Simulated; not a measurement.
# Y (100): surface energy and levels, part 2 of 2

The task, for Y: cut the (100) surface, relax it and get its surface energy and levels.

DFT r2SCAN, scalar-relativistic, plane waves, PAW.

### 5 All atoms of the slab relaxed

The input, input.yaml:

```yaml
crystal:
  lattice:
    - [3.6826478173, 0.0, 0.0]
    - [0.0, 5.6970079837, 0.0]
    - [0.0, 0.0, 28.8201551062]
  atoms:
    - { symbol: "Y", position: [0.0, 0.75, 0.2602345467] }
    - { symbol: "Y", position: [0.5, 0.25, 0.2971215395] }
    - { symbol: "Y", position: [0.5, 0.75, 0.3708955251] }
    - { symbol: "Y", position: [0.0, 0.25, 0.407782518] }
    - { symbol: "Y", position: [0.0, 0.75, 0.4815565036] }
    - { symbol: "Y", position: [0.5, 0.25, 0.5184434964] }
    - { symbol: "Y", position: [0.5, 0.75, 0.592217482] }
    - { symbol: "Y", position: [0.0, 0.25, 0.6291044749] }
    - { symbol: "Y", position: [0.0, 0.75, 0.7028784605] }
    - { symbol: "Y", position: [0.5, 0.25, 0.7397654533] }
basis:
  ecutwfc: 500
kpoints:
  mp_grid: { grid: [9, 6, 1] }
hamiltonian:
  xc: r2scan
scf:
  occupations: { method: gaussian, width: 0.1 }
output:
  forces: true
  eigenvalues: true
  write_density: true
  write_potential: true
  elf: true
  volumetric_format: npy
relax:
  adjacent_minimum: "off"
  f_tol: 0.02
  max_steps: 60
efield:
  axis: 3
  dipole_correction: true
```

The run is started by

```bash
dft run input.yaml --threads 2 --pin off --max-ram 5120MiB --backend cpu --events-out ev --progress --plain --runs-dir out
```

The program printed:

```text
Warning: RAYON_NUM_THREADS=2 ignored (pool sized by the plan → 2); use --threads N
Engine: dft, x86_64-unknown-linux-gnu
Pseudopotentials: kind: paw
Pseudopotential: Y, paw, valence charge 11, recommended cutoff 500 eV (meta_gga), Y.paw
Functional definition: r2SCAN
  parameter k0 = 0.174
  parameter k1 = 0.065
  parameter a1 = 4.9479
  exchange = r2scan_x(k0 = k0, k1 = k1, a1 = a1)
  correlation = r2scan_c
Crystal: 10 atoms, lattice volume = 604.649 Å³
Basis set: ecut = 500 eV, 15353 PW (Γ), exchange–correlation on 108×180×864 points (64 copies of the dense FFT grid, shifted against one another)
Bands: 66, of which v1, the nominal top of the filled ones, is band 55 counted from 1 (54 counted from 0)
Symmetry: 4 space group operations
k-points: 20 of 54
Non-local potential: Y, projectors of the file, l = 0: 3, l = 1: 2, l = 2: 2, l = 3: 1
PAW form: soft (Blöchl's): semilocal exchange-correlation on the pseudo side does not see the compensation charge
PAW frozen core: Y, regenerated for the run's functional (the file was generated under x = pbe(κ = 0.804, μ = 0.2195149727645171), c = pbe(β = 0.06672455060314922))
PAW one-centre angular grid: Y, 590 points (default); XC on 160 Gauss nodes
Initial density: superposition of atomic densities (neutral atoms: chi_scale 0, normalization atom), corrected by the library's trained network
Initial wavefunctions: pseudopotential atomic-orbital guess
Functional: x = r2scan, c = r2scan; τ floored in thin density (d = 2e-4 eV/Å³)
SCF iter   1: F=—  HF=-38594.096646 eV  |F-HF|=—  |Δ(HF+E_count)|=         —  Δρ=4.72e-3  dr2=5.24e-1  dr2_τ=1.86e-2  ethr=1.77e-3  p=0.000 e·Å  D=4.17e-14 V/Å  ΔV_dip=-0.00 eV  dr2_dipole=4.49e-7  V_vac-E_F(+/−)=2.85/2.85 eV  ⟨swp⟩=10.7  Hψ=6202  notcnv=0
efield: sawtooth ramp at fractional position 0.9500 (placed from the atoms, in the widest stretch of the axis that holds none; the zero of the levels goes with the place), width 0.1000; the density the first Hamiltonian is built on has a dipole p = 0.000 e·Å; the dipole correction subtracts the counter field D = 4.17e-14 V/Å, which shifts the + side's vacuum level by -0.00 eV against the − side's; the planar-averaged density in the ramp window peaks in size at 1.1e-4 e/Å³
preconditioner: auto → LDOS  [metal: Δε(μ)=0.003 eV  Ē_g=2.039 eV  σ=0.100 eV  W_gap=0.02  n_scr=82 (ndim 8)  ℏωp=8.3 eV  f_vac=0.382  D(μ)=17.13/eV (n_scr^D=130)  β→1.0]
SCF iter   2: F=—  HF=-38594.309336 eV  |F-HF|=—  |Δ(HF+E_count)|=   2.13e-1  Δρ=1.99e-3  dr2=8.48e-2  dr2_τ=4.70e-3  ethr=4.77e-4  p=0.000 e·Å  D=2.29e-5 V/Å  ΔV_dip=-0.00 eV  dr2_dipole=1.27e-5  V_vac-E_F(+/−)=3.27/3.28 eV  ⟨swp⟩=3.4  Hψ=2618  notcnv=0  defer=49
SCF iter   3: F=—  HF=-38594.316628 eV  |F-HF|=—  |Δ(HF+E_count)|=   7.29e-3  Δρ=8.03e-4  dr2=1.69e-2  dr2_τ=4.73e-4  ethr=7.71e-5  p=0.000 e·Å  D=1.74e-6 V/Å  ΔV_dip=-0.00 eV  dr2_dipole=1.73e-6  V_vac-E_F(+/−)=3.34/3.34 eV  ⟨swp⟩=2.2  Hψ=1695  notcnv=0  defer=49
SCF iter   4: F=—  HF=-38594.317068 eV  |F-HF|=—  |Δ(HF+E_count)|=   4.40e-4  Δρ=4.38e-4  dr2=8.30e-3  dr2_τ=1.30e-4  ethr=1.53e-5  p=0.000 e·Å  D=1.68e-5 V/Å  ΔV_dip=-0.00 eV  dr2_dipole=6.86e-7  V_vac-E_F(+/−)=3.43/3.43 eV  ⟨swp⟩=2.0  Hψ=2165  notcnv=0  defer=49
SCF iter   5: F=—  HF=-38594.317173 eV  |F-HF|=—  |Δ(HF+E_count)|=   1.06e-4  Δρ=1.72e-4  dr2=1.11e-3  dr2_τ=2.55e-5  ethr=7.54e-6  p=0.000 e·Å  D=7.88e-6 V/Å  ΔV_dip=-0.00 eV  dr2_dipole=1.48e-7  V_vac-E_F(+/−)=3.42/3.42 eV  ⟨swp⟩=1.2  Hψ=1368  notcnv=0  defer=49
SCF iter   6: F=—  HF=-38594.317170 eV  |F-HF|=—  |Δ(HF+E_count)|=   2.89e-6  Δρ=4.19e-5  dr2=3.81e-5  dr2_τ=3.08e-7  ethr=1.01e-6  p=0.000 e·Å  D=5.34e-6 V/Å  ΔV_dip=-0.00 eV  dr2_dipole=2.83e-8  V_vac-E_F(+/−)=3.42/3.42 eV  ⟨swp⟩=1.9  Hψ=1345  notcnv=0  defer=49
SCF iter   7: F=-38594.317179 eV  HF=-38594.317181 eV  |F-HF|=1.99e-6  |Δ(HF+E_count)|=   1.10e-5  Δρ=1.39e-5  dr2=3.85e-6  dr2_τ=7.92e-8  ethr=9.09e-9  p=0.000 e·Å  D=1.78e-6 V/Å  ΔV_dip=-0.00 eV  dr2_dipole=1.35e-8  V_vac-E_F(+/−)=3.42/3.42 eV  ⟨swp⟩=26.8  Hψ=14078  notcnv=0
WARN: efield: at this solve's end the planar-averaged density reaches 2.03e-5 e/Å³ inside the ramp window [0.9153, 0.0847] (bound 1e-5 e/Å³); the window's nearer edge stands 5.06 Å from this solve's nearest atom along the axis. Its work functions, free energy, forces, stress, dipole, levels and responses can be off, and this figure does not tell by how much. A short vacuum, a low `basis.ecutwfc` or `basis.ecutrho_ratio` and negative occupations (`scf.occupations.method`) can put density there. See the manual's quickstart, § The vacuum guard
SCF 1 converged in 7 iterations: F = -38594.317179 eV  dr2 = 3.85e-6
  Residual-converged pass: ⟨swp⟩=1.1  Hψ=1401  notcnv=0  max |occ|·‖R‖ = 7.0e-9 eV (tolerance 1.0e-8 eV)  dr2=3.85e-6  dr2_τ=7.92e-8  dr2_onsite=1.44e-8  max |Δocc| = 2.7e-10
relax step   1: F+E_penalty+E_count = -38594.31717946 eV  Δ(F+E_penalty+E_count) = +0.000e0 eV  max|allowed force component| = 4.247e-1 eV/Å  Δτ_max = 0.0000 Å  (7 SCF iters, dr2 threshold 1.00e-5 eV, accepted)
[... 14 lines left out ...]
relax step   2: F+E_penalty+E_count = -38594.40733873 eV  Δ(F+E_penalty+E_count) = -9.016e-2 eV  max|allowed force component| = 4.042e-2 eV/Å  Δτ_max = 0.1476 Å  (7 SCF iters, dr2 threshold 1.13e-5 eV, accepted)
[... 12 lines left out ...]
relax step   3: F+E_penalty+E_count = -38594.40841609 eV  Δ(F+E_penalty+E_count) = -1.077e-3 eV  max|allowed force component| = 6.105e-3 eV/Å  Δτ_max = 0.0209 Å  (8 SCF iters, accepted)
iter 1 solved again at ethr=4.16e-11 eV; its pass at ethr=3.10e-3 eV (dr2=4.58e-8 eV) is discarded
SCF iter   1: F=—  HF=-38594.408416 eV  |F-HF|=—  |Δ(HF+E_count)|=         —  Δρ=1.18e-6  dr2=4.52e-8  dr2_τ=4.92e-10  ethr=4.16e-11  p=0.000 e·Å  D=6.97e-8 V/Å  ΔV_dip=-0.00 eV  dr2_dipole=9.93e-11  V_vac-E_F(+/−)=3.39/3.39 eV  ⟨swp⟩=1.0  Hψ=4048  notcnv=0
efield: sawtooth ramp at fractional position 0.9500 (kept from the solve that this one continues, or follows in the run), width 0.1000; the density the first Hamiltonian is built on has a dipole p = 0.000 e·Å; the dipole correction subtracts the counter field D = 6.97e-8 V/Å, which shifts the + side's vacuum level by -0.00 eV against the − side's; the planar-averaged density in the ramp window peaks in size at 1.7e-5 e/Å³
preconditioner: auto → LDOS  [metal: Δε(μ)=0.002 eV  Ē_g=2.054 eV  σ=0.100 eV  W_gap=0.01  n_scr=82 (ndim 8)  ℏωp=8.3 eV  f_vac=0.388  D(μ)=17.43/eV (n_scr^D=130)  β→1.0]
SCF iter   2: F=-38594.408416 eV  HF=-38594.408416 eV  |F-HF|=5.13e-9  |Δ(HF+E_count)|=   2.29e-9  Δρ=6.40e-7  dr2=5.76e-9  dr2_τ=3.35e-10  ethr=4.11e-11  p=0.000 e·Å  D=2.96e-8 V/Å  ΔV_dip=-0.00 eV  dr2_dipole=8.08e-15  V_vac-E_F(+/−)=3.39/3.39 eV  ⟨swp⟩=10.6  Hψ=8020  notcnv=0
WARN: efield: at this solve's end the planar-averaged density reaches 1.71e-5 e/Å³ inside the ramp window [0.9153, 0.0847] (bound 1e-5 e/Å³); the window's nearer edge stands 5.17 Å from this solve's nearest atom along the axis. Its work functions, free energy, forces, stress, dipole, levels and responses can be off, and this figure does not tell by how much. A short vacuum, a low `basis.ecutwfc` or `basis.ecutrho_ratio` and negative occupations (`scf.occupations.method`) can put density there. See the manual's quickstart, § The vacuum guard
SCF 4 converged in 2 iterations: F = -38594.408416 eV  dr2 = 5.76e-9
WARN: The output density's exchange-correlation potential varies sharply where the density is thin. Do not read a vacuum level from v_tot or v_xc, or from such a field of the output density. On a cell that repeats whose density bears no net charge and no dipole along the vacuum's axis use v_es (v_loc + v_h of the components); under efield.dipole_correction with no amplitude use v_es + v_field, which holds any external_charges[].barrier, or the levels of the report's work_function block, which leave it out; under a non-zero efield.amplitude the vacuum is tilted and has no level; on a cell that repeats and bears such a dipole with no correction it is tilted too, and efield.dipole_correction with no amplitude gives each side of its ramp a level where efield: is served; in a cell that repeats whose density bears a net charge (total_charge, or a fill off its count) it is curved and has none; of a slab under crystal.periodic whose density bears no net charge use v_es, which has a level on each side, short of where the two are joined; of another it falls or rises all the way out and has none; of a slab beside external_charges read slab_vacuum_level instead, which it has where they leave it neutral. The grid or the basis barely resolves most such structure, and the values can differ between equally converged runs; as a rule a tighter scf.convergence.dr2_threshold does not remove it. Where the density itself ripples (under the LDA too) a higher basis.ecutwfc lessens it. The files hold the spikes' plane waves up to the density's cutoff. Files: v_tot_of_output_density and the like, and their columns of v_z.tsv (output.write_potential); v_xc_of_output_density and the like, and their columns of v_comp_z.tsv (output.write_potential_components). Measured: with its Gaussian average of σ = 0.25 Å subtracted twice, the exchange-correlation potential is over 0.1 eV at 11348 of the grid points where the equally averaged density (valence and model cores) is under 1e-3 e/Å³, and 1.53 eV at the most among them, at an averaged density of 2.8e-7 e/Å³. The input density's (outcome.potential() and, of a run that writes arrays, v_tot and v_xc) is over 0.1 eV, so measured, at 6349 points of its own thin density, 2.24 eV at the most. See output.write_potential in the manual, Limitations
SCF converged after 2 iterations
Free energy (F): -38594.408416 eV
Harris-Foulkes:  -38594.408416 eV  (|F-HF|=5.13e-9)
Internal energy: -38594.321251 eV  (E = F + TS)
E sigma→0 (E₀):  -38594.364834 eV
Entropy (-TS):   -0.087165 eV (-8.716 meV/atom)
Fermi energy:    3.648327 eV
Dipole field:    D = 0.000000 V/Å  (p = 0.000000 e·Å, saw-weighted, corrected)
Work function:   Φ+ = 3.3857 eV   Φ− = 3.3858 eV
Levels:          The Fermi level and band energies are counted from a zero that moves with the ramp; work functions are not
Vacuum region:   at the solve's end the planar-averaged density reaches 1.71e-5 e/Å³ inside the ramp window [0.9153, 0.0847] (bound 1e-5 e/Å³)
--- Per-component energies (eV) ---
  E_band       = -1941.363267
  E_kinetic    = 3033.049257
  E_local      = -58901.243017  (includes V_loc(G=0)·N_el)
  E_nonlocal   = 499.177606
  E_hartree    = 28004.007716
  E_xc         = -1668.941280
  E_vxc        = -2205.662032  (∫ρ·V_xc dr)
  E_paw        = -28416.427743  (= ΣΔE_a)
  E_vpaw       = -496.016231  (= ΣTr[D̂ρ^β])
  E_aug_tail   = 0.000033  (compensation charges beyond the density's cutoff)
  E_vtau       = 121.312383  (kinetic-family band-sum trace: ∫τ·v_τ [+ j·A + Jᵃ·Aᵃ] dr)
  E_efield     = 0.000000  (sawtooth field / dipole correction)
  E_vefield    = 0.000000  (∫n·V_field dr)
  E_ewald      = 18857.595711
  E_core_change = -1.539535  (= ΣΔE_core)
  E_smearing   = -0.087165  (= −TS)
  E_closure    = 0.000000  (closes the sum)
  Σ components = -38594.408416   (vs F -38594.408416, Δ=0.00e0)
--- Forces (eV/Å), atoms counted from 1 ---
  atom   1  Y      0.00000000     0.00000000     0.00244825
  atom   2  Y      0.00000000     0.00000000     0.00555346
  atom   3  Y      0.00000000     0.00000000    -0.00605093
  atom   4  Y      0.00000000     0.00000000    -0.00284887
  atom   5  Y      0.00000000     0.00000000    -0.00060926
  atom   6  Y      0.00000000     0.00000000     0.00060750
  atom   7  Y      0.00000000     0.00000000     0.00283739
  atom   8  Y      0.00000000     0.00000000     0.00607917
  atom   9  Y      0.00000000     0.00000000    -0.00554144
  atom  10  Y      0.00000000     0.00000000    -0.00247425
  max |Σ_I F_I| component: 1.02e-6 eV/Å
--- Band table (eV; the first three rows and the last of 20) ---
  k-point 0: bands = ["-41.2216", "-41.2215", "-40.6620", "-40.6620", "-40.5944", "-40.5382", "-40.4759", "-40.4723", "-40.4025", "-40.4023", "-20.6262", "-20.6262", "-20.5952", "-20.5952", "-20.3629", "-20.3629", "-20.1805", "-20.1052", "-20.0777", "-20.0761", "-20.0347", "-19.9680", "-19.9411", "-19.8999", "-19.8651", "-19.8635", "-19.8627", "-19.8378", "-19.7617", "-19.7520", "-19.7075", "-19.7059", "-19.6977", "-19.6907", "-19.6833", "-19.6511", "-19.5766", "-19.5764", "-19.5746", "-19.5685", "-1.0892", "-0.6473", "0.0149", "0.8355", "1.5572", "1.9381", "2.3094", "2.4636", "2.7173", "2.7300", "2.9798", "3.2777", "3.4748", "3.5739", "3.6862", "3.8610", "4.2052", "4.3372", "4.5819", "4.9505", "4.9882", "4.9959", "5.2753", "5.3126", "5.3307", "5.3737"]
[... 3 lines left out ...]
--- Relaxed structure (3 steps of the walk, 3 accepted, 0 SCFs on fresh bases) ---
  F+E_penalty+E_count = -38594.40841609 eV   max|allowed force component| = 6.105e-3 eV/Å
  atoms:
    - { symbol: Y, position: [0.0, 0.75, 0.26397741815128384] }
    - { symbol: Y, position: [0.5, 0.25, 0.3016639518591788] }
    - { symbol: Y, position: [0.5, 0.75, 0.36941402995696543] }
    - { symbol: Y, position: [0.0, 0.25, 0.4076096609100468] }
    - { symbol: Y, position: [0.0, 0.75, 0.4820252910670943] }
    - { symbol: Y, position: [0.5, 0.25, 0.5179746921482447] }
    - { symbol: Y, position: [0.5, 0.75, 0.5923903634010734] }
    - { symbol: Y, position: [0.0, 0.25, 0.6305858334495824] }
    - { symbol: Y, position: [0.0, 0.75, 0.6983359532256593] }
    - { symbol: Y, position: [0.5, 0.25, 0.7360228058308705] }
```

It took 3.7 min on 2 threads of Intel Xeon Platinum 8488C (Sapphire Rapids), shared host; peak memory 2.4 GiB.

Step by step:

```
step  energy from step 1 (eV/cell)  largest force component (eV/Å)
   1                        0.0000                          0.4247
   2                       -0.0902                          0.0404
   3                       -0.0912                          0.0061
```

Step 1 is the start.

From the log: work function 3.39 eV.

Plane-averaged electrostatic potential energy of an electron across the slab, counted from the Fermi level:

(z (Å), V (eV)): (1.87, 3.39), (2.40, 3.39), (2.94, 3.38), (3.47, 3.38), (4.00, 3.37), (4.54, 3.33), (5.07, 3.21), (5.34, 3.09), (5.87, 2.58), (6.40, 1.28), (6.94, -2.54), (7.47, -7.32), (8.01, -9.29), (8.54, -8.19), (9.07, -5.15), (9.61, -1.42), (10.14, -4.10), (10.67, -7.54), (11.21, -8.99), (11.47, -8.48), (12.01, -6.00), (12.54, -1.51), (13.08, -1.41), (13.61, -6.04), (14.14, -9.02), (14.68, -9.02), (15.21, -6.04), (15.74, -1.41), (16.28, -1.51), (16.81, -6.00), (17.35, -8.48), (17.61, -8.99), (18.15, -7.54), (18.68, -4.10), (19.21, -1.42), (19.75, -5.15), (20.28, -8.19), (20.81, -9.29), (21.35, -7.32), (21.88, -2.54), (22.42, 1.28), (22.95, 2.58), (23.48, 3.09), (23.75, 3.21), (24.28, 3.33), (24.82, 3.37), (25.35, 3.38), (25.88, 3.38), (26.42, 3.39), (26.95, 3.39)

Density in a lattice plane of the grid's cell (edges 3.68 and 28.82 Å, at 0.250 of the third edge), which holds Y.

Values in e/Å³, 12 rows by 6 columns:
```
0.00 0.00 0.00 0.00 0.00 0.00
0.00 0.00 0.00 0.00 0.00 0.00
0.09 0.17 1.75 3.49 1.75 0.17
0.49 0.23 0.10 0.09 0.10 0.23
0.13 0.10 0.10 0.11 0.10 0.10
0.11 0.16 1.33 3.01 1.33 0.16
3.53 2.15 0.18 0.09 0.18 2.15
0.09 0.10 0.36 0.85 0.36 0.10
0.06 0.06 0.06 0.07 0.06 0.06
0.00 0.00 0.00 0.00 0.00 0.00
0.00 0.00 0.00 0.00 0.00 0.00
0.00 0.00 0.00 0.00 0.00 0.00
```
Columns run along the first of these edges and rows up along the second, over one cell in 6 and 12 even steps from the bottom left corner. Atoms in the plane (fractional): Y at (0.50, 0.30), Y at (0.00, 0.41), Y at (0.50, 0.52), Y at (0.00, 0.63), Y at (0.50, 0.74).

ELF in the same plane.

Values, 12 rows by 6 columns:
```
0.00 0.00 0.00 0.00 0.00 0.00
0.04 0.03 0.02 0.01 0.02 0.03
0.40 0.14 0.84 0.77 0.84 0.14
0.40 0.17 0.17 0.40 0.17 0.17
0.09 0.11 0.44 0.64 0.44 0.11
0.56 0.14 0.76 0.84 0.76 0.14
0.62 0.85 0.13 0.24 0.13 0.85
0.41 0.13 0.30 0.63 0.30 0.13
0.77 0.54 0.14 0.08 0.14 0.54
0.21 0.18 0.12 0.10 0.12 0.18
0.00 0.00 0.00 0.00 0.00 0.00
0.00 0.00 0.00 0.00 0.00 0.00
```
Columns run along the first of these edges and rows up along the second, over one cell in 6 and 12 even steps from the bottom left corner. Atoms in the plane (fractional): Y at (0.50, 0.30), Y at (0.00, 0.41), Y at (0.50, 0.52), Y at (0.00, 0.63), Y at (0.50, 0.74).

Both are smooth fields of the valence electrons: close to the nuclei they are not physical.

Outside the cores ELF peaks at 0.84 between the atoms, 2.4 Å from Y.

### 6 What the (100) slab gives

The surface energy is (E_slab − N·E_bulk) / 2A, with N = 10 atoms and A = 20.98 Å².

|  | as cut | relaxed |
| --- | --- | --- |
| surface energy, mean of both faces | 1.08 J/m² | 1.04 J/m² |
| work function | 3.42 eV | 3.39 eV |
| dipole along +c (e·Å/cell) | 0.000 | 0.000 |

How the layers moved (bottom to top):

```tsv
plane	atoms	spacing to the next, as cut (Å)	relaxed (Å)	change (%)	rumpling (Å)
1	Y	1.063	1.086	+2.2	0.000
2	Y	2.126	1.953	-8.2	0.000
3	Y	1.063	1.101	+3.5	0.000
4	Y	2.126	2.145	+0.9	0.000
5	Y	1.063	1.036	-2.5	0.000
6	Y	2.126	2.145	+0.9	0.000
7	Y	1.063	1.101	+3.5	0.000
8	Y	2.126	1.953	-8.2	0.000
9	Y	1.063	1.086	+2.2	0.000
10	Y				0.000
```

### 7 Summary of results

The summary covers parts 1 to 2.

```
                                quantity      value
surface energy, (100), cut with Y on top  1.04 J/m²
 work function, (100), cut with Y on top    3.39 eV
```

In words: On (100) the top spacing expands by 2.2 %, and relaxation gains 0.035 J/m² a face. Another spacing, gap 2 from the bottom, changes more, by -8.2 %. In some runs the vacuum holds more charge than the dipole correction wants, so vacuum levels can be off.
